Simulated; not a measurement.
# TeI6: what a guessed cell relaxes into

The task: take a trial cell of TeI6 to zero force and stress.

Computed with an electronic-structure code (DFT PBE, scalar-relativistic, plane waves, PAW, unless a step's input says otherwise).

### 1 The starting structure

It takes space group Pm-3m (No. 221, cubic). Conventional cell: a = 6.614 Å, b = 6.614 Å, c = 6.614 Å, α = 90.00°, β = 90.00°, γ = 90.00°. I (site symmetry 4mm) is surrounded by 5 I at 2.64 to 2.81 Å.

Coordinates:

```cif
data_structure
_symmetry_space_group_name_H-M 'P 1'
_symmetry_Int_Tables_number 1
_cell_length_a 6.6138
_cell_length_b 6.6138
_cell_length_c 6.6138
_cell_angle_alpha 90.000
_cell_angle_beta 90.000
_cell_angle_gamma 90.000
_cell_volume 289.30
loop_
_atom_site_label
_atom_site_type_symbol
_atom_site_fract_x
_atom_site_fract_y
_atom_site_fract_z
_atom_site_occupancy
Te1 Te 0.00000 0.00000 0.00000 1
I1 I 0.19944 0.50000 0.50000 1
I2 I 0.50000 0.50000 0.80056 1
I3 I 0.50000 0.50000 0.19944 1
I4 I 0.50000 0.19944 0.50000 1
I5 I 0.50000 0.80056 0.50000 1
I6 I 0.80056 0.50000 0.50000 1
```

Recipe of the guess: species swapped into a database cell of SmB6 (Pm-3m, No. 221), with Te on the Sm sites and I on the B sites. Lengths come from tabulated atomic sizes and are only a guess.

### 2 Probe: one point on a coarse mesh

File input.yaml:

```yaml
crystal:
  lattice:
    - [6.61378891, 0.0, 0.0]
    - [0.0, 6.61378891, 0.0]
    - [0.0, 0.0, 6.61378891]
  atoms:
    - { symbol: Te, position: [0.0, 0.0, 0.0] }
    - { symbol: I, position: [0.19944437, 0.5, 0.5] }
    - { symbol: I, position: [0.5, 0.5, 0.80055563] }
    - { symbol: I, position: [0.5, 0.5, 0.19944437] }
    - { symbol: I, position: [0.5, 0.19944437, 0.5] }
    - { symbol: I, position: [0.5, 0.80055563, 0.5] }
    - { symbol: I, position: [0.80055563, 0.5, 0.5] }
basis:
  ecutwfc: 420
kpoints:
  mp_grid: { grid: [4, 4, 4] }
hamiltonian:
  xc: pbe
scf:
  occupations: { method: gaussian, width: 0.1 }
  lower_state_search: "off"
output:
  forces: true
  stress: true
  eigenvalues: true
```

Run with:

```console
$ dft run input.yaml --threads 1 --pin off --max-ram 2048MiB --backend cpu --events-out ev --progress --plain --runs-dir out
```

What it wrote (excerpt; [...] marks lines left out):

```text
[...]
SCF converged after 10 iterations
Free energy (F): -52042.856182 eV
[...]
E sigma→0 (E₀):  -52042.798976 eV
Entropy (-TS):   -0.114412 eV (-16.345 meV/atom)
Fermi energy:    6.308302 eV
[...]
--- Forces (eV/Å), atoms counted from 1 ---
  atom   1  Te    -0.00000000     0.00000000     0.00000000
  atom   2  I     -5.06394977     0.00000000     0.00000000
  atom   3  I     -0.00000000     0.00000000     5.06394977
  atom   4  I     -0.00000000     0.00000000    -5.06394977
  atom   5  I     -0.00000000    -5.06394977     0.00000000
  atom   6  I      0.00000000     5.06394977     0.00000000
  atom   7  I      5.06394977    -0.00000000     0.00000000
[...]
--- Stress (GPa, compression-positive) ---
       21.004553       0.000000      -0.000000
        0.000000      21.004553       0.000000
        0.000000       0.000000      21.004553
  P = ⅓ Tr σ = 21.0046 GPa (210.046 kbar)
--- Band table (eV; the first three rows and the last of 10) ---
[...]
```

Wall time 14 s (1 thread of Arm Neoverse V2, shared host); peak memory 0.63 GiB.

The probe gives pressure 21.0 GPa, largest force 5.06 eV/Å, gap on this mesh none (metal). A cheap, loose relaxation comes first.

### 3 A loose first relaxation

Changes to input.yaml since step 2:

```diff
@@ -26 +26,6 @@
   eigenvalues: true
+relax:
+  adjacent_minimum: "off"
+  f_tol: 0.04
+  max_steps: 70
+  cell: { stress_tol: 0.4 }
```

Run with:

```console
$ dft run input.yaml --threads 1 --pin off --max-ram 2048MiB --backend cpu --events-out ev --progress --plain --runs-dir out
```

What it wrote:

```text
Warning: RAYON_NUM_THREADS=1 ignored (pool sized by the plan → 1); use --threads N
Engine: dft, aarch64-unknown-linux-gnu
Pseudopotentials: kind: paw
Pseudopotential: Te, paw, valence charge 16, recommended cutoff 420 eV (normal), Te.paw
Pseudopotential: I, paw, valence charge 17, recommended cutoff 420 eV (normal), I.paw
Functional definition: PBE
  parameter kappa = 0.804
  parameter beta = 0.06672455060314922
  exchange = pbe_x(kappa = kappa, mu = beta*pi^2/3)
  correlation = pbe_c(beta = beta)
Crystal: 7 atoms, lattice volume = 289.302 Å³
Basis set: ecut = 420 eV, 5695 PW (Γ), exchange–correlation on 90×90×90 points (8 copies of the dense FFT grid, shifted against one another)
Bands: 71, of which v1, the nominal top of the filled ones, is band 59 counted from 1 (58 counted from 0)
Symmetry: 48 space group operations
Space group: Pm-3m (ITA 221), of the structure as read, at distance tolerance 6.6e-5 Å
k-points: 10 of 64
Non-local potential: Te, projectors of the file, l = 0: 2, l = 1: 2, l = 2: 2, l = 3: 2
Non-local potential: I, projectors of the file, l = 0: 2, l = 1: 2, l = 2: 2, l = 3: 2
PAW form: soft (Blöchl's): semilocal exchange-correlation on the pseudo side does not see the compensation charge
PAW one-centre angular grid: Te, 590 points (default); XC on 64 Gauss nodes
PAW one-centre angular grid: I, 590 points (default); XC on 64 Gauss nodes
Initial density: superposition of atomic densities (neutral atoms: chi_scale 0, normalization atom), corrected by the library's trained network
Initial wavefunctions: pseudopotential atomic-orbital guess
Functional: x = pbe(κ = 0.804, μ = 0.2195149727645171), c = pbe(β = 0.06672455060314922)
SCF iter   1: F=—  HF=-52042.968847 eV  |F-HF|=—  |Δ(HF+E_count)|=         —  Δρ=9.05e-3  dr2=1.52e0  ethr=1.77e-3  ⟨swp⟩=8.8  Hψ=3368  notcnv=0  defer=17
preconditioner: auto → LDOS  [metal: Δε(μ)=0.070 eV  Ē_g=10.351 eV  σ=0.100 eV  W_gap=0.36  n_scr=80 (ndim 8)  ℏωp=15.1 eV  f_vac=0.275  D(μ)=8.82/eV (n_scr^D=80)  β→1.0]
SCF iter   2: F=—  HF=-52042.859187 eV  |F-HF|=—  |Δ(HF+E_count)|=   1.10e-1  Δρ=1.98e-3  dr2=3.55e-2  ethr=1.29e-3  ⟨swp⟩=1.9  Hψ=859  notcnv=0  defer=53
SCF iter   3: F=—  HF=-52042.858224 eV  |F-HF|=—  |Δ(HF+E_count)|=   9.63e-4  Δρ=1.53e-3  dr2=3.16e-2  ethr=3.01e-5  ⟨swp⟩=2.9  Hψ=1376  notcnv=0  defer=53
SCF iter   4: F=—  HF=-52042.856356 eV  |F-HF|=—  |Δ(HF+E_count)|=   1.87e-3  Δρ=4.93e-4  dr2=3.93e-3  ethr=2.67e-5  ⟨swp⟩=1.0  Hψ=657  notcnv=0  defer=53
SCF iter   5: F=—  HF=-52042.856220 eV  |F-HF|=—  |Δ(HF+E_count)|=   1.36e-4  Δρ=1.00e-4  dr2=9.31e-5  ethr=3.33e-6  ⟨swp⟩=1.1  Hψ=667  notcnv=0  defer=53
SCF iter   6: F=—  HF=-52042.856183 eV  |F-HF|=—  |Δ(HF+E_count)|=   3.67e-5  Δρ=2.91e-5  dr2=1.57e-5  ethr=7.89e-8  ⟨swp⟩=2.0  Hψ=843  notcnv=0  defer=53
SCF iter   7: F=—  HF=-52042.856183 eV  |F-HF|=—  |Δ(HF+E_count)|=   1.56e-7  Δρ=4.31e-5  dr2=2.88e-5  ethr=1.33e-8  ⟨swp⟩=2.0  Hψ=844  notcnv=0  defer=53
SCF iter   8: F=—  HF=-52042.856183 eV  |F-HF|=—  |Δ(HF+E_count)|=   2.18e-8  Δρ=4.01e-5  dr2=2.93e-5  ethr=1.33e-8  ⟨swp⟩=1.0  Hψ=657  notcnv=0  defer=53
SCF iter   9: F=—  HF=-52042.856182 eV  |F-HF|=—  |Δ(HF+E_count)|=   8.14e-7  Δρ=1.20e-5  dr2=2.65e-6  ethr=1.33e-8  ⟨swp⟩=1.0  Hψ=657  notcnv=0  defer=53
SCF iter  10: F=-52042.856182 eV  HF=-52042.856182 eV  |F-HF|=2.38e-8  |Δ(HF+E_count)|=   1.10e-7  Δρ=1.60e-6  dr2=3.03e-8  ethr=8.47e-11  ⟨swp⟩=15.0  Hψ=3766  notcnv=0
SCF 1 converged in 10 iterations: F = -52042.856182 eV  dr2 = 3.03e-8
relax step   1: F+E_penalty+E_count = -52042.85618175 eV  Δ(F+E_penalty+E_count) = +0.000e0 eV  max|allowed force component| = 5.064e0 eV/Å  Δτ_max = 0.0000 Å  P = +21.005 GPa  Ω = 289.302 Å³  (10 SCF iters, dr2 threshold 1.00e-7 eV, accepted)
[... from here on, the SCF cycles and remarks between the steps are left out ...]
relax step   2: F+E_penalty+E_count = -52046.98712550 eV  Δ(F+E_penalty+E_count) = -4.131e0 eV  max|allowed force component| = 5.374e0 eV/Å  Δτ_max = 0.1950 Å  P = +14.641 GPa  Ω = 331.789 Å³  energy of the carried Pulay correction = -4.757e-3 eV  (10 SCF iters, dr2 threshold 7.00e-7 eV, accepted)
relax step   3: F+E_penalty+E_count = -52050.05438654 eV  Δ(F+E_penalty+E_count) = -3.067e0 eV  max|allowed force component| = 1.361e0 eV/Å  Δτ_max = 0.0516 Å  P = +8.494 GPa  Ω = 360.590 Å³  energy of the carried Pulay correction = -7.631e-3 eV  (10 SCF iters, dr2 threshold 7.00e-7 eV, accepted)
relax step   4: F+E_penalty+E_count = -52051.95367193 eV  Δ(F+E_penalty+E_count) = -1.899e0 eV  max|allowed force component| = 2.330e-1 eV/Å  Δτ_max = 0.0077 Å  P = +3.559 GPa  Ω = 411.845 Å³  energy of the carried Pulay correction = -1.217e-2 eV  (12 SCF iters, dr2 threshold 7.00e-7 eV, accepted)
relax step   5: F+E_penalty+E_count = -52052.52218279 eV  Δ(F+E_penalty+E_count) = -5.685e-1 eV  max|allowed force component| = 1.336e-1 eV/Å  Δτ_max = 0.0051 Å  P = +0.286 GPa  Ω = 460.722 Å³  energy of the carried Pulay correction = -1.594e-2 eV  (14 SCF iters, dr2 threshold 7.00e-7 eV, accepted)
relax step   6: F+E_penalty+E_count = -52052.52918451 eV  Δ(F+E_penalty+E_count) = -7.002e-3 eV  max|allowed force component| = 1.146e-1 eV/Å  Δτ_max = 0.0036 Å  P = -0.038 GPa  Ω = 466.282 Å³  energy of the carried Pulay correction = -1.634e-2 eV  (6 SCF iters, dr2 threshold 7.00e-7 eV, accepted)
relax step   7: F+E_penalty+E_count = -52052.53171960 eV  Δ(F+E_penalty+E_count) = -2.535e-3 eV  max|allowed force component| = 6.622e-3 eV/Å  Δτ_max = 0.0068 Å  P = +0.010 GPa  Ω = 466.633 Å³  energy of the carried Pulay correction = -1.636e-2 eV  (5 SCF iters, dr2 threshold 7.00e-7 eV, accepted)
relax step   8: F+E_penalty+E_count = -52052.90169030 eV  Δ(F+E_penalty+E_count) = -3.700e-1 eV  max|allowed force component| = 2.650e-3 eV/Å  Δτ_max = 0.0000 Å  P = +1.530 GPa  Ω = 466.633 Å³  stress off target by 1.53e0 GPa  SCF on the basis re-selected at this cell (its energy is not comparable with the rows above)  (9 SCF iters)
relax step   9: F+E_penalty+E_count = -52053.16226408 eV  Δ(F+E_penalty+E_count) = -2.606e-1 eV  max|allowed force component| = 2.016e-2 eV/Å  Δτ_max = 0.0235 Å  P = +0.632 GPa  Ω = 507.071 Å³  energy of the carried Pulay correction = -2.840e-3 eV  (10 SCF iters, dr2 threshold 7.00e-7 eV, accepted)
relax step  10: F+E_penalty+E_count = -52053.27783610 eV  Δ(F+E_penalty+E_count) = -1.156e-1 eV  max|allowed force component| = 6.998e-2 eV/Å  Δτ_max = 0.0489 Å  P = +0.012 GPa  Ω = 572.807 Å³  energy of the carried Pulay correction = -8.218e-3 eV  (10 SCF iters, dr2 threshold 7.00e-7 eV, accepted)
relax step  11: F+E_penalty+E_count = -52053.28369485 eV  Δ(F+E_penalty+E_count) = -5.859e-3 eV  max|allowed force component| = 2.311e-2 eV/Å  Δτ_max = 0.0173 Å  P = +0.012 GPa  Ω = 589.044 Å³  energy of the carried Pulay correction = -9.680e-3 eV  (7 SCF iters, dr2 threshold 3.06e-7 eV, accepted)
relax step  12: F+E_penalty+E_count = -52053.29320569 eV  Δ(F+E_penalty+E_count) = -9.511e-3 eV  max|allowed force component| = 2.331e-2 eV/Å  Δτ_max = 0.0000 Å  P = +0.039 GPa  Ω = 589.044 Å³  stress off target by 3.87e-2 GPa  SCF on the basis re-selected at this cell (its energy is not comparable with the rows above)  (10 SCF iters)
basis re-selected at this cell: Δ(F+E_penalty+E_count) = -9.511e-3 eV, ΔP = +0.026 GPa vs the last step (what re-selecting the basis moved, of the pressure what is left beyond the Pulay correction that the steps carried, after the strain that the cell walked since its last selection, with what the two solves' SCF thresholds leave and, on support functions, any second-order correction that the steps lacked; it is no measure of the basis error at this ecutwfc). The dense FFT grid was sized anew with the basis: this SCF ran on 60×60×60 points, the steps before it on 54×54×54, so part of this shift can come from that change (see relax.cell in the input reference). This SCF's stress stands 3.87e-2 GPa from its target on what of the cell is left free (relax.cell.stress_tol is 4.00e-1 GPa) and its largest allowed force component is 2.33e-2 eV/Å (relax.f_tol is 4.00e-2 eV/Å): within both
SCF converged after 10 iterations
Free energy (F): -52053.293206 eV
Harris-Foulkes:  -52053.293206 eV  (|F-HF|=5.38e-10)
Internal energy: -52053.119102 eV  (E = F + TS)
E sigma→0 (E₀):  -52053.206154 eV
Entropy (-TS):   -0.174103 eV (-24.872 meV/atom)
Fermi energy:    -0.431355 eV
--- Per-component energies (eV) ---
  E_band       = -3313.908675
  E_kinetic    = 1305.999878
  E_local      = -20594.536292  (includes V_loc(G=0)·N_el)
  E_nonlocal   = -860.227760
  E_hartree    = 10282.669322
  E_xc         = -884.503990
  E_vxc        = -863.869343  (∫ρ·V_xc dr)
  E_paw        = -33552.546342  (= ΣΔE_a)
  E_vpaw       = -2866.613940  (= ΣTr[D̂ρ^β])
  E_aug_tail   = -0.000221  (compensation charges beyond the density's cutoff)
  E_ewald      = -7749.973697
  E_smearing   = -0.174103  (= −TS)
  E_closure    = 0.000000  (closes the sum)
  Σ components = -52053.293206   (vs F -52053.293206, Δ=0.00e0)
--- Forces (eV/Å), atoms counted from 1 ---
  atom   1  Te    -0.00000000     0.00000000     0.00000000
  atom   2  I     -0.02331260    -0.00000000    -0.00000000
  atom   3  I     -0.00000000    -0.00000000     0.02331260
  atom   4  I      0.00000000     0.00000000    -0.02331260
  atom   5  I      0.00000000    -0.02331260     0.00000000
  atom   6  I     -0.00000000     0.02331260    -0.00000000
  atom   7  I      0.02331260     0.00000000     0.00000000
  max |Σ_I F_I| component: 4.34e-18 eV/Å
--- Stress (GPa, compression-positive) ---
        0.038675      -0.000000      -0.000000
       -0.000000       0.038675      -0.000000
       -0.000000      -0.000000       0.038675
  P = ⅓ Tr σ = 0.0387 GPa (0.387 kbar)
--- Band table (eV; the first three rows and the last of 10) ---
  k-point 0: bands = ["-45.4344", "-45.4339", "-45.4339", "-45.3404", "-45.3404", "-45.3404", "-45.2793", "-45.2793", "-45.2793", "-45.2792", "-45.2792", "-45.2792", "-45.2544", "-45.2544", "-45.2544", "-45.2533", "-45.2533", "-45.2533", "-44.9279", "-44.9279", "-44.9278", "-44.9278", "-44.9278", "-44.9274", "-44.9257", "-44.9255", "-44.9255", "-44.9255", "-44.9255", "-44.9255", "-36.1610", "-36.1610", "-36.1610", "-36.1610", "-36.1610", "-13.6545", "-13.4064", "-13.4064", "-11.5808", "-11.5808", "-11.5808", "-9.6182", "-5.3451", "-3.8653", "-3.8653", "-2.7681", "-2.7681", "-2.7681", "-2.4743", "-2.4743", "-2.4743", "-1.8318", "-1.8318", "-1.8318", "-0.4555", "-0.4555", "-0.4555", "-0.3980", "-0.3980", "-0.3980", "0.5709", "0.5709", "0.5709", "3.7222", "5.0509", "5.0509", "5.6266", "6.2904", "6.2904", "6.2904", "6.7931"]
[... 3 lines left out ...]
--- Relaxed structure (10 steps of the walk, 10 accepted, 2 SCFs on fresh bases) ---
  F+E_penalty+E_count = -52053.29320569 eV   max|allowed force component| = 2.331e-2 eV/Å   (the final SCF, on the basis selected at the relaxed cell)
  cell:  # Å, volume = 589.0442 Å³
    - [8.382674961877488, -3.254019135204267e-33, 2.3833383061792047e-33]
    - [-9.433044373446648e-33, 8.382674961877488, 5.135813185032629e-34]
    - [3.924082261688993e-33, 1.0271626370065257e-33, 8.382674961877488]
  atoms:
    - { symbol: Te, position: [-1.2365048555856502e-18, 2.17325095830205e-18, 1.5362636084548975e-18] }
    - { symbol: I, position: [0.16301823820885997, 0.5, 0.5] }
    - { symbol: I, position: [0.5, 0.5, 0.83698176179114] }
    - { symbol: I, position: [0.5, 0.5, 0.16301823820885997] }
    - { symbol: I, position: [0.5, 0.16301823820886002, 0.5] }
    - { symbol: I, position: [0.5, 0.8369817617911403, 0.5] }
    - { symbol: I, position: [0.8369817617911403, 0.5, 0.5] }
```

Run time: 4 min. Hardware: 1 thread of Arm Neoverse V2, shared host; peak memory 0.92 GiB.

The steps of the relaxation:

| step | E - E(step 1) (eV/cell) | largest force component (eV/Å) | pressure (GPa) | volume (Å³) |
| --- | --- | --- | --- | --- |
| 1 | 0.0000 | 5.0639 | 21.00 | 289.30 |
| 2 | -4.1309 | 5.3738 | 14.64 | 331.79 |
| 3 | -7.1982 | 1.3607 | 8.49 | 360.59 |
| 4 | -9.0975 | 0.2330 | 3.56 | 411.84 |
| 5 | -9.6660 | 0.1336 | 0.29 | 460.72 |
| 6 | -9.6730 | 0.1146 | -0.04 | 466.28 |
| 7 | -9.6755 | 0.0066 | 0.01 | 466.63 |
| 8 | -10.0455 | 0.0027 | 1.53 | 466.63 |
| 9 | -10.3061 | 0.0202 | 0.63 | 507.07 |
| 10 | -10.4217 | 0.0700 | 0.01 | 572.81 |
| 11 | -10.4275 | 0.0231 | 0.01 | 589.04 |
| 12 | -10.4370 | 0.0233 | 0.04 | 589.04 |

Step 1 is the start. Steps 8, 12 each repeat the geometry before them on a plane-wave basis chosen anew, so the energy can jump there without any move.

|  | before | after | change |
| --- | --- | --- | --- |
| a (Å) | 6.614 | 8.383 | +26.7 % |
| b (Å) | 6.614 | 8.383 | +26.7 % |
| c (Å) | 6.614 | 8.383 | +26.7 % |
| volume (Å³/atom) | 41.33 | 84.15 | +103.6 % |
| shortest distance (Å) | 2.638 | 2.733 | +3.6 % |
| space group (0.01 Å) | Pm-3m | Pm-3m | same |

The end holds layers, chains or molecules that no bond joins, and this functional has no dispersion term, so the space between them comes out too large.

Forces and stress were held to the start's 48 operations: a distortion of lower symmetry was not tested.

(Part 1 of 3 ends here.)
